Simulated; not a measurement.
# CH7MoN3O: a spread of methods and bases, part 2 of 2

Gaussian basis; the settings change from run to run. The steps go on from the part before.

## Step 8: wB97M-V/def2-TZVP

Options: charge -1, multiplicity 2.

The input, in.yaml:

```yaml
crystal:
  periodic: [false, false, false]
  atoms:
    - {symbol: C, position_ang: [-0.118321, -1.914449, 1.221685]}
    - {symbol: O, position_ang: [0.736393, -1.026764, 0.552024]}
    - {symbol: Mo, position_ang: [0.263974, 0.455105, -0.511558]}
    - {symbol: N, position_ang: [1.607187, 0.810599, -1.544375]}
    - {symbol: N, position_ang: [-1.198101, 0.087523, -1.364605]}
    - {symbol: N, position_ang: [-0.097642, 2.029520, 0.565073]}
    - {symbol: H, position_ang: [0.443221, -2.817953, 1.478390]}
    - {symbol: H, position_ang: [-0.973943, -2.195304, 0.596990]}
    - {symbol: H, position_ang: [-0.496611, -1.468900, 2.149256]}
    - {symbol: H, position_ang: [2.064378, 0.954194, -2.433287]}
    - {symbol: H, position_ang: [-1.764157, -0.054265, -2.189565]}
    - {symbol: H, position_ang: [-1.030565, 2.352030, 0.768299]}
    - {symbol: H, position_ang: [0.584590, 2.753864, 0.726474]}
basis:
  gaussian: {orbitals: def2-TZVP}
total_charge: -1
magnetization: {spin_polarized: true, initial_magnetization: 1}
hamiltonian: {xc: {name: wB97M-V}}
output: {forces: true}
```

Run with:

```console
$ dft run in.yaml --threads 4 --pin off --events-out ev --progress --plain --max-ram 11315MiB
```

The log of the run:

```text
Functional definition: wB97M-V
  name "wB97M-V"
  cite "Mardirossian & Head-Gordon, J. Chem. Phys. 144, 214110 (2016) doi:10.1063/1.4952647"
  cite "Becke, J. Chem. Phys. 107, 8554 (1997) doi:10.1063/1.475007"
  cite "Vydrov & Van Voorhis, J. Chem. Phys. 133, 244103 (2010) doi:10.1063/1.3521275"
  # Of w^i u^j: cxij and so on, Table III.
  parameter omega = 0.3/bohr
  parameter cx = 0.15
  parameter cx01 = 1.007
  parameter cx10 = 0.259
  parameter css00 = 0.443
  parameter css04 = -1.437
  parameter css10 = -4.535
  parameter css20 = -3.390
  parameter css43 = 4.278
  parameter cos00 = 1.000
  parameter cos10 = 1.358
  parameter cos20 = 2.924
  parameter cos21 = -8.812
  parameter cos60 = -1.390
  parameter cos61 = 9.142
  parameter b = 6.0
  parameter c = 0.01
  gx(w, u) = 1 - cx + cx01*u + cx10*w
  gss(w, u) = css00 + css04*u^4 + css10*w + css20*w^2 + css43*w^4*u^3
  gos(w, u) = cos00 + cos10*w + (cos20 + cos21*u)*w^2 + (cos60 + cos61*u)*w^6
  exchange = spin_sum(e_x_unif_sr(omega)*gx(b97_w, b97_u_x)) + cx*exact_x_sr(omega) + exact_x_lr(omega)
  correlation = spin_sum(e_c_pw_mod_same_spin*gss(b97_w, b97_u_same))
      + integral(e_c_pw_mod_opposite_spin*gos(b97_w_opposite, b97_u_opposite)) + vv10(b, c)
1439 factors; their error is unknown
382 factors; integrals over basis functions are off by at most 1.1e-5 eV
mean field evaluation 1: about -9509.5500 eV, gradient 6.0e1 eV
mean field evaluation 2: about -9479.8958 eV, gradient 1.1e2 eV
mean field evaluation 4: about -9522.7016 eV, gradient 5.7e0 eV
mean field evaluation 8: about -9523.0047 eV, gradient 5.3e-1 eV
mean field evaluation 16: about -9523.0648 eV, gradient 1.1e-1 eV
mean field evaluation 32: about -9523.1057 eV, gradient 2.5e-5 eV
mean field -9523.10566993 eV, -349.9676783772 hartree, gradient 9.1e-6 eV, S^2 0.754122; 6 other end points of the search recorded, 0 dependent functions left out
the calculation of the forces begins
reference -9523.10576498 eV, -349.9676818699 hartree; 29, 28 occupied and 208, 209 virtual orbitals, 1439 factors
Total energy: -9523.10576498 eV, -349.9676818699 hartree
Atom 0 at    -0.118321    -1.914449     1.221685 Å, force     0.533315     0.596828    -0.289621 eV/Å
Atom 1 at     0.736393    -1.026764     0.552024 Å, force     0.196517    -2.440364     1.280119 eV/Å
Atom 2 at     0.263974     0.455105    -0.511558 Å, force     0.430780    -0.020989    -0.716968 eV/Å
Atom 3 at     1.607187     0.810599    -1.544375 Å, force     2.705338     0.765765    -1.118803 eV/Å
Atom 4 at    -1.198101     0.087523    -1.364605 Å, force    -3.151998    -0.727500    -0.777946 eV/Å
Atom 5 at    -0.097642     2.029520     0.565073 Å, force    -0.296549     1.870977     1.382316 eV/Å
Atom 6 at     0.443221    -2.817953     1.478390 Å, force    -0.022092    -0.175660     0.105616 eV/Å
Atom 7 at    -0.973943    -2.195304     0.596990 Å, force    -0.063403    -0.023467     0.002657 eV/Å
Atom 8 at    -0.496611    -1.468900     2.149256 Å, force    -0.164434    -0.026774     0.167246 eV/Å
Atom 9 at     2.064378     0.954194    -2.433287 Å, force    -0.231980     0.083948     0.026064 eV/Å
Atom 10 at    -1.764157    -0.054265    -2.189565 Å, force     0.214501    -0.082393     0.036393 eV/Å
Atom 11 at    -1.030565     2.352030     0.768299 Å, force    -0.023026     0.206625    -0.232521 eV/Å
Atom 12 at     0.584590     2.753864     0.726474 Å, force    -0.126970    -0.026996     0.135448 eV/Å
Dipole moment:    -0.203361    -0.019650     0.083860 e Å
```

It took 1.7 min on 4 threads of Arm Neoverse V2, shared host; peak memory 1.7 GiB.

Largest force 3.327 eV/Å, ⟨S²⟩ 0.754.

## Step 9: wPBEh/def2-TZVP

This run has charge +1, multiplicity 2, atoms shaken by 0.15 Å, the search for lower states set to full.

The input, in.yaml:

```yaml
crystal:
  periodic: [false, false, false]
  atoms:
    - {symbol: C, position_ang: [0.023407, -1.883781, 1.072759]}
    - {symbol: O, position_ang: [1.092176, -1.068060, 0.651276]}
    - {symbol: Mo, position_ang: [0.184371, 0.474087, -0.323036]}
    - {symbol: N, position_ang: [1.528020, 0.549379, -1.455247]}
    - {symbol: N, position_ang: [-1.209698, 0.130825, -1.480951]}
    - {symbol: N, position_ang: [-0.140677, 1.947999, 0.705366]}
    - {symbol: H, position_ang: [0.580235, -2.578629, 1.261046]}
    - {symbol: H, position_ang: [-0.958406, -2.141586, 0.680904]}
    - {symbol: H, position_ang: [-0.261504, -1.632564, 2.266274]}
    - {symbol: H, position_ang: [2.197372, 1.092791, -2.430140]}
    - {symbol: H, position_ang: [-1.792919, 0.268276, -2.410082]}
    - {symbol: H, position_ang: [-0.839073, 2.262174, 0.710421]}
    - {symbol: H, position_ang: [0.530909, 2.909089, 0.974737]}
basis:
  gaussian: {orbitals: def2-TZVP}
total_charge: 1
magnetization: {spin_polarized: true, initial_magnetization: 1}
hamiltonian: {xc: {name: wPBEh}}
scf: {lower_state_search: full}
```

Launched as before.

The log of the run (excerpt; [...] marks lines left out):

```text
Functional definition: wPBEh
  name "wPBEh"
  cite "Heyd, Scuseria & Ernzerhof, J. Chem. Phys. 118, 8207 (2003) doi:10.1063/1.1564060"
  cite "Krukau, Vydrov, Izmaylov & Scuseria, J. Chem. Phys. 125, 224106 (2006) doi:10.1063/1.2404663"
  cite "Heyd & Scuseria, J. Chem. Phys. 120, 7274 (2004) doi:10.1063/1.1668634"
  cite "Ernzerhof & Perdew, J. Chem. Phys. 109, 3313 (1998) doi:10.1063/1.476928"
  cite "Perdew, Burke & Ernzerhof, Phys. Rev. Lett. 77, 3865 (1996) doi:10.1103/PhysRevLett.77.3865"
  parent pbe
[...]
1482 factors; their error is unknown
122 factors; integrals over basis functions are off by at most 6.6e-7 eV
[...]
mean field -9505.09167760 eV, -349.3056763691 hartree, gradient 4.7e-6 eV, S^2 0.826551; 14 other end points of the search recorded, 0 dependent functions left out
reference -9505.09173285 eV, -349.3056783997 hartree; 28, 27 occupied and 209, 210 virtual orbitals, 1482 factors
Total energy: -9505.09173285 eV, -349.3056783997 hartree
```

It took 72 s on 4 threads of Arm Neoverse V2, shared host; peak memory 1.2 GiB.

⟨S²⟩ 0.827.

## Step 10: All runs side by side

| level | charge | multiplicity | geometry | functions | energy (eV) | time |
| --- | --- | --- | --- | --- | --- | --- |
| revPBE0/def2-mTZVP | 1 | 2 | relaxed | 154 | -9515.804 | 13 s |
| PBEsol/cc-pVTZ-DK | 0 | 1 | relaxed | 325 | -117733.127 | 54 s |
| r2SCAN0/x2c-TZVPPall | 0 | 1 | relaxed, point charge | 332 | -117838.449 | 16 s |
| revPBE/ANO-RCC-VTZP | 0 | 3 | shaken | 316 | -117829.792 | 4.6 min |
| B3LYP5/cc-pVTZ-DK | 0 | 3 | scaled | 325 | -117829.750 | 3.8 min |
| wPBEh/cc-pVTZ-DK | -1 | 2 | relaxed | 325 | -117820.509 | 4.3 min |
| wB97M-V/def2-TZVP | -1 | 2 | relaxed | 237 | -9523.106 | 1.7 min |
| wPBEh/def2-TZVP | 1 | 2 | shaken | 237 | -9505.092 | 72 s |

## Step 11: Summary of results

What follows sums up all 2 parts.

| quantity | value |
| --- | --- |
| runs | 8 |
| quickest | revPBE0/def2-mTZVP, 13 s |
| slowest | revPBE/ANO-RCC-VTZP, 4.6 min |

The runs differ in state or geometry as well as level, so their energies can't be set against each other. revPBE/ANO-RCC-VTZP took 21 times as long as revPBE0/def2-mTZVP. The jobs differ in tasks and options as well as level. At the PBE0-D4/def2-TZVP geometry and in the same state, the sound runs without point charges leave forces up to 0.58 eV/Å (PBEsol/cc-pVTZ-DK).
